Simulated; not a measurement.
# TiO2: magnetic order and moments, part 2 of 2

Aim, for TiO2: find which magnetic order is lowest.

DFT r2SCAN, scalar-relativistic, plane waves, PAW for the base; runs at other levels say so in their headings and inputs. Earlier steps stand in the parts before.

### Step 6. Start: large parallel starting moments, with U = 7 eV

The input, input.yaml:

```yaml
crystal:
  lattice:
    - [2.706034, -2.706655, 0.0]
    - [2.706034, 2.706655, 0.0]
    - [-2.633531, 0.0, 4.796637]
  atoms:
    - { symbol: Ti, position: [0.13411, 0.86589, 0.25], spin: 2.5 }
    - { symbol: Ti, position: [0.86589, 0.13411, 0.75], spin: 2.5 }
    - { symbol: O, position: [0.331221, 0.088755, 0.667149] }
    - { symbol: O, position: [0.668779, 0.911245, 0.332851] }
    - { symbol: O, position: [0.911245, 0.668779, 0.832851] }
    - { symbol: O, position: [0.088755, 0.331221, 0.167149] }
basis:
  ecutwfc: 500
kpoints:
  mp_grid: { grid: [8, 8, 6] }
hamiltonian:
  xc: r2scan
  hubbard: { sites: [{ species: Ti, l: d, u_eff: 7.0 }] }
scf:
  occupations: { method: gaussian, width: 0.05 }
output:
  forces: true
  stress: true
  eigenvalues: true
  populations: true
magnetization:
  spin_polarized: true
```

Launch:

```sh
$ dft run input.yaml --threads 1 --pin off --max-ram 2560MiB --backend cpu --events-out ev --progress --plain --runs-dir out
```

Output:

```text
Warning: where an SCF of this run starts from atoms to list the orders of its open shells, Ti (sites 0, 1, from 0) starts with 2.00 μB on its 3d shell, in the place of the 2.50 μB that the deck gives it: its open shells can hold no more by Hund's first rule. To start from spheres of the given moment, type scf.initial_density.shell_occupations: []
Warning: RAYON_NUM_THREADS=1 ignored (pool sized by the plan → 1); use --threads N
Ti: projections on atomic orbitals take those of the free atom [Ne] 3s2 3p6 3d2 4s2, of charge +0.00 (hamiltonian.pseudopotentials.projection_atoms); the dataset's partial waves leave at most 4.1e-7 of an orbital's norm unspanned inside its sphere
O: projections on atomic orbitals take those of the free atom [He] 2s2 2p4, of charge +0.00 (hamiltonian.pseudopotentials.projection_atoms); the dataset's partial waves leave at most 1.9e-8 of an orbital's norm unspanned inside its sphere
Engine: dft, x86_64-unknown-linux-gnu
Pseudopotentials: kind: paw
Pseudopotential: Ti, paw, valence charge 12, recommended cutoff 500 eV (meta_gga), Ti.paw
Pseudopotential: O, paw, valence charge 6, recommended cutoff 500 eV (meta_gga), O.paw
Functional definition: r2SCAN
  parameter k0 = 0.174
  parameter k1 = 0.065
  parameter a1 = 4.9479
  exchange = r2scan_x(k0 = k0, k1 = k1, a1 = a1)
  correlation = r2scan_c
Crystal: 6 atoms, lattice volume = 70.264 Å³
Basis set: ecut = 500 eV, 1741 PW (Γ), exchange–correlation on 120×120×160 points (64 copies of the dense FFT grid, shifted against one another)
Bands: 33, of which v1, the nominal top of the filled ones, is band 24 counted from 1 (23 counted from 0)
Symmetry: 4 space group operations
Space group: C2/c (ITA 15), of the structure as read, at distance tolerance 4.1e-5 Å
Magnetic group: BNS 15.85 (UNI 92), of the structure as read, at distance tolerance 4.1e-5 Å
k-points: 114 of 384
Non-local potential: Ti, projectors of the file, l = 0: 3, l = 1: 2, l = 2: 3, l = 3: 1
Non-local potential: O, projectors of the file, l = 0: 2, l = 1: 2, l = 2: 1
PAW form: soft (Blöchl's): semilocal exchange-correlation on the pseudo side does not see the compensation charge
PAW frozen core: Ti, regenerated for the run's functional (the file was generated under x = pbe(κ = 0.804, μ = 0.2195149727645171), c = pbe(β = 0.06672455060314922))
PAW frozen core: O, regenerated for the run's functional (the file was generated under x = pbe(κ = 0.804, μ = 0.2195149727645171), c = pbe(β = 0.06672455060314922))
PAW one-centre angular grid: Ti, 590 points (default); XC on 160 Gauss nodes
PAW one-centre angular grid: O, 302 points (default); XC on 160 Gauss nodes
Initial density: superposition of atomic densities (chi_scale 0.1, normalization cell, long waves kept (reshape's long-wave potential 0.00 eV rms))
Starting moments: Σ|m| = 5 μB on 2 of 6 sites
Initial wavefunctions: pseudopotential atomic-orbital guess
Functional: x = r2scan, c = r2scan; τ floored in thin density (d = 2e-4 eV/Å³)
SCF iter   1: F=—  HF=-7277.193007 eV  |F-HF|=—  |Δ(HF+E_count)|=         —  Δρ=1.22e-1 (↑1.22e-1 ↓1.05e-1)  dr2=7.97e0  dr2_τ=5.52e-1  dr2_m=6.62e0  M=0.000 μB ∫|m|=1.971 μB  β_m=0.30  ethr=3.10e-3  ⟨swp⟩=6.2  Hψ=31555  notcnv=0
preconditioner: auto → Resta (q_TF=auto, 2.560 Å⁻¹)  ε∞=4.7  [insulator: Δε(μ)=2.099 eV  Ē_g=12.964 eV  σ=0.050 eV  W_gap=1.00  n_scr=18 (ndim 8)  ℏωp=25.1 eV  f_vac=0.000  D(μ)=0.00/eV (n_scr^D=0)  ε∞_Penn≈4.7]
spin=Collinear: Resta preconditioning applied to the charge; magnetization (m = ρ↑ − ρ↓) channel mixes plain (no charge-response kernel on spin).
SCF iter   2: F=—  HF=-7278.456249 eV  |F-HF|=—  |Δ(HF+E_count)|=    1.26e0  Δρ=7.78e-2 (↑7.78e-2 ↓7.16e-2)  dr2=1.87e0  dr2_τ=8.15e-2  dr2_m=3.18e0  M=0.000 μB ∫|m|=2.075 μB  β_m=0.30  ethr=3.10e-3  ⟨swp⟩=2.9  Hψ=14864  notcnv=0  defer=671  κ⁻¹=1.0e0(r=1)
SCF iter   3: F=—  HF=-7279.686561 eV  |F-HF|=—  |Δ(HF+E_count)|=    1.23e0  Δρ=5.35e-2 (↑5.01e-2 ↓5.35e-2)  dr2=3.80e-1  dr2_τ=4.77e-2  dr2_m=1.57e0  M=0.000 μB ∫|m|=2.015 μB  β_m=0.30  ethr=3.10e-3  ⟨swp⟩=2.4  Hψ=12219  notcnv=0  defer=671  κ⁻¹=7.1e-3(r=2)
SCF iter   4: F=—  HF=-7280.479489 eV  |F-HF|=—  |Δ(HF+E_count)|=   7.93e-1  Δρ=4.37e-2 (↑4.37e-2 ↓3.61e-2)  dr2=2.18e-1  dr2_τ=2.38e-2  dr2_m=9.89e-1  M=0.000 μB ∫|m|=1.593 μB  β_m=0.30  ethr=7.91e-4  ⟨swp⟩=3.0  Hψ=12420  notcnv=0  defer=671  κ⁻¹=2.7e-3(r=3)
SCF iter   5: F=—  HF=-7280.867638 eV  |F-HF|=—  |Δ(HF+E_count)|=   3.88e-1  Δρ=3.03e-2 (↑3.03e-2 ↓2.83e-2)  dr2=9.58e-3  dr2_τ=1.16e-2  dr2_m=5.49e-1  M=0.000 μB ∫|m|=1.425 μB  β_m=0.30  ethr=4.55e-4  ⟨swp⟩=3.0  Hψ=14314  notcnv=0  defer=599  κ⁻¹=9.4e-5(r=4)
SCF iter   6: F=—  HF=-7281.126156 eV  |F-HF|=—  |Δ(HF+E_count)|=   2.59e-1  Δρ=2.30e-2 (↑2.22e-2 ↓2.30e-2)  dr2=8.26e-4  dr2_τ=6.43e-3  dr2_m=3.29e-1  M=0.000 μB ∫|m|=1.243 μB  β_m=0.30  ethr=2.00e-5  ⟨swp⟩=2.6  Hψ=13802  notcnv=0  defer=597  κ⁻¹=6.7e-6(r=5)
SCF iter   7: F=—  HF=-7281.284357 eV  |F-HF|=—  |Δ(HF+E_count)|=   1.58e-1  Δρ=1.80e-2 (↑1.79e-2 ↓1.80e-2)  dr2=2.57e-4  dr2_τ=4.01e-3  dr2_m=2.08e-1  M=0.000 μB ∫|m|=1.076 μB  β_m=0.30  ethr=1.72e-6  ⟨swp⟩=3.0  Hψ=15907  notcnv=0  defer=597
Mixer restart at iter 7: flushing history
spin-set hold released at iteration 7 (site moments contracting): the magnetisation degrees of freedom join the quasi-Newton model from the next iteration; the mixer history was flushed
SCF iter   8: F=—  HF=-7281.387307 eV  |F-HF|=—  |Δ(HF+E_count)|=   1.03e-1  Δρ=1.49e-2 (↑1.49e-2 ↓1.42e-2)  dr2=8.92e-4  dr2_τ=2.59e-3  dr2_m=1.36e-1  M=0.000 μB ∫|m|=0.932 μB  β_m=0.30  ethr=5.36e-7  ⟨swp⟩=3.0  Hψ=14994  notcnv=0  defer=596  κ⁻¹=1.0e0(r=1)
SCF iter   9: F=—  HF=-7281.586201 eV  |F-HF|=—  |Δ(HF+E_count)|=   1.99e-1  Δρ=6.06e-3 (↑5.55e-3 ↓6.06e-3)  dr2=5.17e-4  dr2_τ=5.04e-4  dr2_m=2.14e-2  M=0.000 μB ∫|m|=0.396 μB  β_m=0.30  ethr=5.36e-7  ⟨swp⟩=5.0  Hψ=24388  notcnv=0  defer=596  κ⁻¹=6.1e-3(r=2)
SCF iter  10: F=—  HF=-7281.599940 eV  |F-HF|=—  |Δ(HF+E_count)|=   1.37e-2  Δρ=4.55e-3 (↑4.29e-3 ↓4.55e-3)  dr2=2.00e-4  dr2_τ=2.91e-4  dr2_m=1.25e-2  M=0.000 μB ∫|m|=0.291 μB  β_m=0.30  ethr=5.36e-7  ⟨swp⟩=3.3  Hψ=16981  notcnv=0  defer=553  κ⁻¹=5.6e-3(r=3)
SCF iter  11: F=—  HF=-7281.615968 eV  |F-HF|=—  |Δ(HF+E_count)|=   1.60e-2  Δρ=9.43e-4 (↑9.43e-4 ↓5.55e-4)  dr2=7.03e-5  dr2_τ=1.40e-5  dr2_m=3.36e-4  M=0.000 μB ∫|m|=0.055 μB  β_m=0.30  ethr=4.16e-7  ⟨swp⟩=4.0  Hψ=19030  notcnv=0  defer=551  κ⁻¹=8.8e-4(r=4)
SCF iter  12: F=—  HF=-7281.616567 eV  |F-HF|=—  |Δ(HF+E_count)|=   6.00e-4  Δρ=5.60e-4 (↑5.60e-4 ↓2.72e-4)  dr2=5.24e-5  dr2_τ=3.28e-6  dr2_m=8.47e-5  M=0.000 μB ∫|m|=0.022 μB  β_m=0.30  ethr=1.47e-7  ⟨swp⟩=2.8  Hψ=14568  notcnv=0  defer=528  κ⁻¹=1.7e-4(r=5)
SCF iter  13: F=—  HF=-7281.616902 eV  |F-HF|=—  |Δ(HF+E_count)|=   3.34e-4  Δρ=1.37e-4 (↑1.37e-4 ↓5.74e-5)  dr2=7.16e-6  dr2_τ=1.91e-7  dr2_m=2.80e-6  M=0.000 μB ∫|m|=0.003 μB  β_m=0.30  ethr=1.09e-7  ⟨swp⟩=3.0  Hψ=14175  notcnv=0  defer=531  κ⁻¹=2.4e-6(r=6)
SCF iter  14: F=—  HF=-7281.616913 eV  |F-HF|=—  |Δ(HF+E_count)|=   1.13e-5  Δρ=5.84e-5 (↑5.84e-5 ↓3.58e-5)  dr2=1.39e-6  dr2_τ=7.00e-8  dr2_m=1.21e-6  M=0.000 μB ∫|m|=0.002 μB  β_m=0.30  ethr=1.49e-8  ⟨swp⟩=2.0  Hψ=12360  notcnv=0  defer=531  κ⁻¹=5.0e-7(r=7)
SCF iter  15: F=—  HF=-7281.616915 eV  |F-HF|=—  |Δ(HF+E_count)|=   1.71e-6  Δρ=2.18e-5 (↑1.94e-5 ↓2.18e-5)  dr2=8.90e-8  dr2_τ=1.05e-8  dr2_m=2.22e-7  M=0.000 μB ∫|m|=0.001 μB  β_m=0.30  ethr=2.08e-10  ⟨swp⟩=9.2  Hψ=37616  notcnv=0  κ⁻¹=2.8e-7(r=8)
iter 16 did not close the SCF: its close was put off for a magnetic moment that had not settled (scf_convergence_deferred on its scf_iter line)
SCF iter  16: F=-7281.616915 eV  HF=-7281.616915 eV  |F-HF|=5.42e-8  |Δ(HF+E_count)|=   6.59e-7  Δρ=8.86e-6 (↑8.18e-6 ↓8.86e-6)  dr2=4.93e-8  dr2_τ=2.02e-9  dr2_m=3.06e-8  M=0.000 μB ∫|m|=0.000 μB  β_m=0.30  ethr=1.85e-10  ⟨swp⟩=5.2  Hψ=27428  notcnv=0  κ⁻¹=2.0e-7(r=8)
iter 17 did not close the SCF: its close was put off for a magnetic moment that had not settled (scf_convergence_deferred on its scf_iter line)
SCF iter  17: F=-7281.616915 eV  HF=-7281.616915 eV  |F-HF|=6.16e-9  |Δ(HF+E_count)|=   1.10e-7  Δρ=4.11e-6 (↑2.59e-6 ↓4.11e-6)  dr2=1.05e-8  dr2_τ=3.39e-10  dr2_m=2.76e-9  M=0.000 μB ∫|m|=0.000 μB  β_m=0.30  ethr=1.03e-10  ⟨swp⟩=3.3  Hψ=26828  notcnv=0  κ⁻¹=1.1e-7(r=8)
iter 18 did not close the SCF: its close was put off for a magnetic moment that had not settled (scf_convergence_deferred on its scf_iter line)
SCF iter  18: F=-7281.616915 eV  HF=-7281.616915 eV  |F-HF|=1.07e-9  |Δ(HF+E_count)|=   1.25e-8  Δρ=1.77e-6 (↑8.81e-7 ↓1.77e-6)  dr2=2.55e-9  dr2_τ=7.27e-11  dr2_m=3.14e-10  M=0.000 μB ∫|m|=0.000 μB  β_m=0.30  ethr=2.20e-11  ⟨swp⟩=1.6  Hψ=21630  notcnv=0  κ⁻¹=2.8e-8(r=8)
SCF iter  19: F=-7281.616915 eV  HF=-7281.616915 eV  |F-HF|=2.39e-10  |Δ(HF+E_count)|=  5.38e-10  Δρ=3.88e-7 (↑3.00e-7 ↓3.88e-7)  dr2=8.23e-11  dr2_τ=3.83e-12  dr2_m=4.00e-11  M=0.000 μB ∫|m|=0.000 μB  ethr=5.32e-12  ⟨swp⟩=1.0  Hψ=20501  notcnv=0
SCF 1 converged in 19 iterations: F = -7281.616915 eV  dr2 = 8.23e-11
Symmetry: 1 space group operations
k-points: 196 of 384 (time reversal used)
Starting moments: Σ|m| = 4 μB on 2 of 6 sites
SCF iter   1: F=-7276.214662 eV  HF=-7279.534381 eV  |F-HF|=3.32e0  |Δ(HF+E_count)|=         —  Δρ=9.19e-2 (↑9.19e-2 ↓7.84e-2)  dr2=9.27e0  dr2_τ=4.53e-1  dr2_m=2.76e0  M=0.000 μB ∫|m|=1.633 μB  β_m=0.30  ethr=3.10e-3  ⟨swp⟩=6.2  Hψ=56151  notcnv=0
preconditioner: auto → Resta (q_TF=auto, 2.560 Å⁻¹)  ε∞=4.7  [insulator: Δε(μ)=2.675 eV  Ē_g=13.051 eV  σ=0.050 eV  W_gap=1.00  n_scr=18 (ndim 8)  ℏωp=25.1 eV  f_vac=0.000  D(μ)=0.00/eV (n_scr^D=0)  ε∞_Penn≈4.7]
spin=Collinear: Resta preconditioning applied to the charge; magnetization (m = ρ↑ − ρ↓) channel mixes plain (no charge-response kernel on spin).
SCF iter   2: F=-7280.360324 eV  HF=-7279.497216 eV  |F-HF|=8.63e-1  |Δ(HF+E_count)|=   3.72e-2  Δρ=5.44e-2 (↑5.44e-2 ↓4.90e-2)  dr2=1.94e0  dr2_τ=4.59e-2  dr2_m=1.29e0  M=0.000 μB ∫|m|=1.776 μB  β_m=0.30  ethr=3.10e-3  ⟨swp⟩=2.9  Hψ=25612  notcnv=0  defer=1148  κ⁻¹=1.0e0(r=1)
SCF iter   3: F=-7281.254685 eV  HF=-7280.699426 eV  |F-HF|=5.55e-1  |Δ(HF+E_count)|=    1.20e0  Δρ=2.92e-2 (↑2.77e-2 ↓2.92e-2)  dr2=3.77e-1  dr2_τ=1.32e-2  dr2_m=3.58e-1  M=0.000 μB ∫|m|=1.521 μB  β_m=0.30  ethr=3.10e-3  ⟨swp⟩=2.6  Hψ=20053  notcnv=0  defer=1148  κ⁻¹=5.8e-2(r=2)
SCF iter   4: F=-7281.453072 eV  HF=-7281.263937 eV  |F-HF|=1.89e-1  |Δ(HF+E_count)|=   5.65e-1  Δρ=1.72e-2 (↑1.50e-2 ↓1.72e-2)  dr2=1.24e-1  dr2_τ=4.28e-3  dr2_m=1.16e-1  M=0.000 μB ∫|m|=1.100 μB  β_m=0.30  ethr=7.86e-4  ⟨swp⟩=2.8  Hψ=20175  notcnv=0  defer=1123  κ⁻¹=2.0e-2(r=3)
SCF iter   5: F=-7281.573659 eV  HF=-7281.532486 eV  |F-HF|=4.12e-2  |Δ(HF+E_count)|=         —  Δρ=1.07e-2 (↑9.05e-3 ↓1.07e-2)  dr2=1.27e-2  dr2_τ=1.28e-3  dr2_m=5.83e-2  M=0.000 μB ∫|m|=0.623 μB  β_m=0.30  ethr=2.59e-4  ⟨swp⟩=3.6  Hψ=24846  notcnv=0  defer=965
Mixer restart at iter 5: flushing history
SCF iter   6: F=-7281.585660 eV  HF=-7281.555369 eV  |F-HF|=3.03e-2  |Δ(HF+E_count)|=   2.29e-2  Δρ=8.50e-3 (↑8.01e-3 ↓8.50e-3)  dr2=7.33e-3  dr2_τ=8.88e-4  dr2_m=4.12e-2  M=0.000 μB ∫|m|=0.538 μB  β_m=0.30  ethr=2.65e-5  ⟨swp⟩=2.3  Hψ=17876  notcnv=0  defer=921  κ⁻¹=1.0e0(r=1)
SCF iter   7: F=-7281.610364 eV  HF=-7281.605718 eV  |F-HF|=4.65e-3  |Δ(HF+E_count)|=   5.03e-2  Δρ=3.33e-3 (↑3.33e-3 ↓2.46e-3)  dr2=1.02e-3  dr2_τ=1.49e-4  dr2_m=5.31e-3  M=0.000 μB ∫|m|=0.240 μB  β_m=0.30  ethr=1.53e-5  ⟨swp⟩=3.2  Hψ=26380  notcnv=0  defer=923  κ⁻¹=1.8e-2(r=2)
SCF iter   8: F=-7281.615722 eV  HF=-7281.614123 eV  |F-HF|=1.60e-3  |Δ(HF+E_count)|=   8.40e-3  Δρ=1.29e-3 (↑1.29e-3 ↓1.25e-3)  dr2=1.44e-4  dr2_τ=2.73e-5  dr2_m=9.09e-4  M=0.000 μB ∫|m|=0.100 μB  β_m=0.30  ethr=2.13e-6  ⟨swp⟩=3.3  Hψ=26881  notcnv=0  defer=915  κ⁻¹=2.9e-3(r=3)
SCF iter   9: F=-7281.616555 eV  HF=-7281.615995 eV  |F-HF|=5.60e-4  |Δ(HF+E_count)|=   1.87e-3  Δρ=7.88e-4 (↑7.88e-4 ↓6.53e-4)  dr2=1.10e-4  dr2_τ=7.79e-6  dr2_m=2.61e-4  M=0.000 μB ∫|m|=0.052 μB  β_m=0.30  ethr=3.01e-7  ⟨swp⟩=3.0  Hψ=23739  notcnv=0  defer=904  κ⁻¹=2.1e-3(r=4)
an SCF from ferromagnetic starting moments (2.00, 2.00, 0.00, 0.00, 0.00, 0.00 Bohr magnetons, atom by atom) was given up at its iteration 9, 0.36 meV above the state that the run had reached, since its moments had collapsed: that state stands; the SCF set out from the atoms and, under a Hubbard term, can stand on another filling of the shells than the run's state, so that by this SCF it is not known whether that order lies lower
WARN: the starting moments were not kept: the SCF closed with an absolute magnetisation of 8.6e-6 μB, where they sum to 5 μB in size (2 sites). That is at most 0.1 of that sum. Measured as dr2_m measures the in/out step, that magnetisation stands 1.2e-11 eV from none, at or under the dr2_threshold of 1.0e-7 eV: it is no larger than a step whose dr2_m would equal this threshold. The system may hold no moment; this SCF shows only that its start led to no more than that. To try another start: raise the starting moments (crystal.atoms[].spin, magnetization.per_species, magnetization.initial_magnetization, or on a non-collinear deck that types none of these the spinor_matrix: blocks that start its atoms; where the total moment is fixed, keep their sum and leave initial_magnetization as it is; typed ones take the place of any that the run laid by itself, positive ones on a crystal's lanthanoids without a Hubbard term where scf.initial_density.shell_occupations: [] is typed) or, if the notice of its spin-set hold's release reads "site moments contracting" or "site moments show no strong build", lengthen the hold (scf.mixing.spin_hold: { on: { confirm: 4 } }). Each may lead to a state that holds a moment. A second SCF, from the converged charge density, with the starting moments and any scf.initial_density.shell_occupations laid on it anew, would have followed, and was not run: the deck does not ask for one (magnetization.retry_lost_moments is false, the default). To let it run, set magnetization.retry_lost_moments: true and run the deck again, where that key's refused combinations let it; where memory then withholds it, that run's warning says so.
this state was not tested for a lower state beside it, because the mixer in use, unlike msr1, does not test its closes by its own steps (another_mixer; see scf.mixing.algorithm and scf.lower_state_search)
SCF converged after 19 iterations
Magnetization: 0.0000 μB (24.0000 up, 24.0000 down)
Absolute magnetization: 0.0000 μB (∫|ρ↑−ρ↓|, with the PAW one-centre terms)
Spin contamination: 0.0000 ħ² per cell (⟨S²⟩ above its minimum at these occupations)
Per-site moments (μB) at R_I (Å): [(-4.3686161449667856e-7, 0.7975439500388626), (-4.3686161442375305e-7, 0.7975439500388626), (5.864615163449531e-7, 0.7975439500388627), (5.864615162888744e-7, 0.7975439500388626), (5.864615163517972e-7, 0.7975439500388626), (5.864615163392657e-7, 0.7975439500388628)]
Free energy (F): -7281.616915 eV
Harris-Foulkes:  -7281.616915 eV  (|F-HF|=2.39e-10)
Internal energy: -7281.616915 eV  (E = F + TS)
E sigma→0 (E₀):  -7281.616915 eV
Fermi energy:    8.878209 eV
--- Per-component energies (eV) ---
  E_band       = -527.975192
  E_kinetic    = 1248.659294
  E_local      = -3588.053696  (includes V_loc(G=0)·N_el)
  E_nonlocal   = 186.852670
  E_hartree    = 1379.346717
  E_xc         = -483.404207
  E_vxc        = -694.035630  (∫ρ·V_xc dr)
  E_hubbard    = 10.261648  (on-site DFT+U / exact-exchange correction)
  E_vhub       = 7.346750  (the Hubbard potential's part of the band-sum identity)
  E_paw        = -2744.575525  (= ΣΔE_a)
  E_vpaw       = -493.272910  (= ΣTr[D̂ρ^β])
  E_aug_tail   = 0.004524  (compensation charges beyond the density's cutoff)
  E_vtau       = 45.830466  (kinetic-family band-sum trace: ∫τ·v_τ [+ j·A + Jᵃ·Aᵃ] dr)
  E_ewald      = -3290.073663
  E_core_change = -0.634678  (= ΣΔE_core)
  E_smearing   = -0.000000  (= −TS)
  E_closure    = -0.000000  (closes the sum)
  Σ components = -7281.616915   (vs F -7281.616915, Δ=0.00e0)
--- Forces (eV/Å), atoms counted from 1 ---
  atom   1  Ti     0.00000000     0.24554501     0.00000000
  atom   2  Ti     0.00000000    -0.24554501     0.00000000
  atom   3  O     -0.06115396     0.01892171    -0.27190374
  atom   4  O      0.06115396    -0.01892171     0.27190374
  atom   5  O      0.06115396     0.01892171     0.27190374
  atom   6  O     -0.06115396    -0.01892171    -0.27190374
  max |Σ_I F_I| component: 1.11e-16 eV/Å
--- Stress (GPa, compression-positive) ---
        0.247581       0.000000       0.323208
        0.000000       0.146508       0.000000
        0.323206       0.000000      -0.822352
  P = ⅓ Tr σ = -0.1428 GPa (-1.428 kbar)
--- Band table (eV; the first three rows and the last of 228) ---
  k-point 0 ↑: bands = ["-53.4819", "-53.4304", "-28.7233", "-28.5307", "-28.5299", "-28.4759", "-28.4724", "-28.4036", "-11.6202", "-10.3860", "-10.3607", "-9.9615", "3.1904", "3.3553", "3.3682", "3.4764", "4.8465", "5.0049", "5.0084", "6.2179", "6.3291", "6.3295", "6.6044", "6.6048", "10.6589", "11.2788", "11.8784", "12.0516", "12.0660", "12.0869", "12.1586", "12.1957", "12.2036"]
  k-point 1 ↑: bands = ["-53.4787", "-53.4338", "-28.7030", "-28.5363", "-28.5358", "-28.4715", "-28.4672", "-28.4247", "-11.5411", "-10.4926", "-10.3168", "-9.9942", "3.2619", "3.3297", "3.3668", "3.3915", "5.0219", "5.0504", "5.1056", "6.0328", "6.1411", "6.1413", "6.7281", "6.7286", "10.6982", "11.2349", "11.7735", "12.0410", "12.0714", "12.1098", "12.1832", "12.2171", "12.2238"]
  k-point 2 ↑: bands = ["-53.4696", "-53.4433", "-28.6469", "-28.5455", "-28.5455", "-28.4914", "-28.4587", "-28.4558", "-11.3236", "-10.7204", "-10.2577", "-10.0766", "3.2703", "3.3478", "3.3625", "3.3817", "5.1607", "5.1721", "5.4225", "5.7163", "5.8612", "5.8612", "6.8491", "6.8493", "10.8072", "11.1168", "11.6949", "11.9355", "12.0969", "12.1038", "12.2464", "12.2504", "12.3892"]
  k-point 113 ↓: bands = ["-53.4508", "-53.4508", "-28.6874", "-28.6874", "-28.5634", "-28.5634", "-28.4329", "-28.4329", "-10.2248", "-10.2248", "-9.9803", "-9.9803", "2.5958", "2.5958", "2.8624", "2.8624", "3.5571", "3.5571", "4.5091", "4.5091", "5.1237", "5.1237", "7.0739", "7.0739", "11.6107", "11.6107", "11.9341", "11.9341", "12.4871", "12.4871", "13.5188", "13.5188", "14.4680"]
Occupation matrices written to <dir>
--- Löwdin populations: 6 sites ---
  site symbol       q [e]    m [muB]
     0     Ti     10.2687    -0.0000
     1     Ti     10.2687    -0.0000
     2      O      6.8113     0.0000
     3      O      6.8113     0.0000
     4      O      6.8113     0.0000
     5      O      6.8113     0.0000
  spilling = 0.004531 (of n_electrons = 48.000000)
```

Wall time 2 min (1 thread of AMD EPYC 9R45 (Zen 5), shared host); peak memory 1.4 GiB.

This run gives -1213.6028 eV/atom at zero smearing, pressure -0.14 GPa, largest force 0.279 eV/Å and a gap of 3.56 eV on the mesh. The moments have vanished. The log warns that the starting moments were lost; that the state wasn't tested for a lower one.

### Step 7. Summary of results

The summary covers parts 1 to 2.

```
                                     quantity                                                     value
                 magnetic state with U = 4 eV                 non-magnetic from all starts in the table
large parallel starting moments with U = 7 eV  pressure -0.1 GPa, gap on the mesh 3.56 eV, moments lost
```

**Reading.** No start in the table with U = 4 eV keeps a moment.
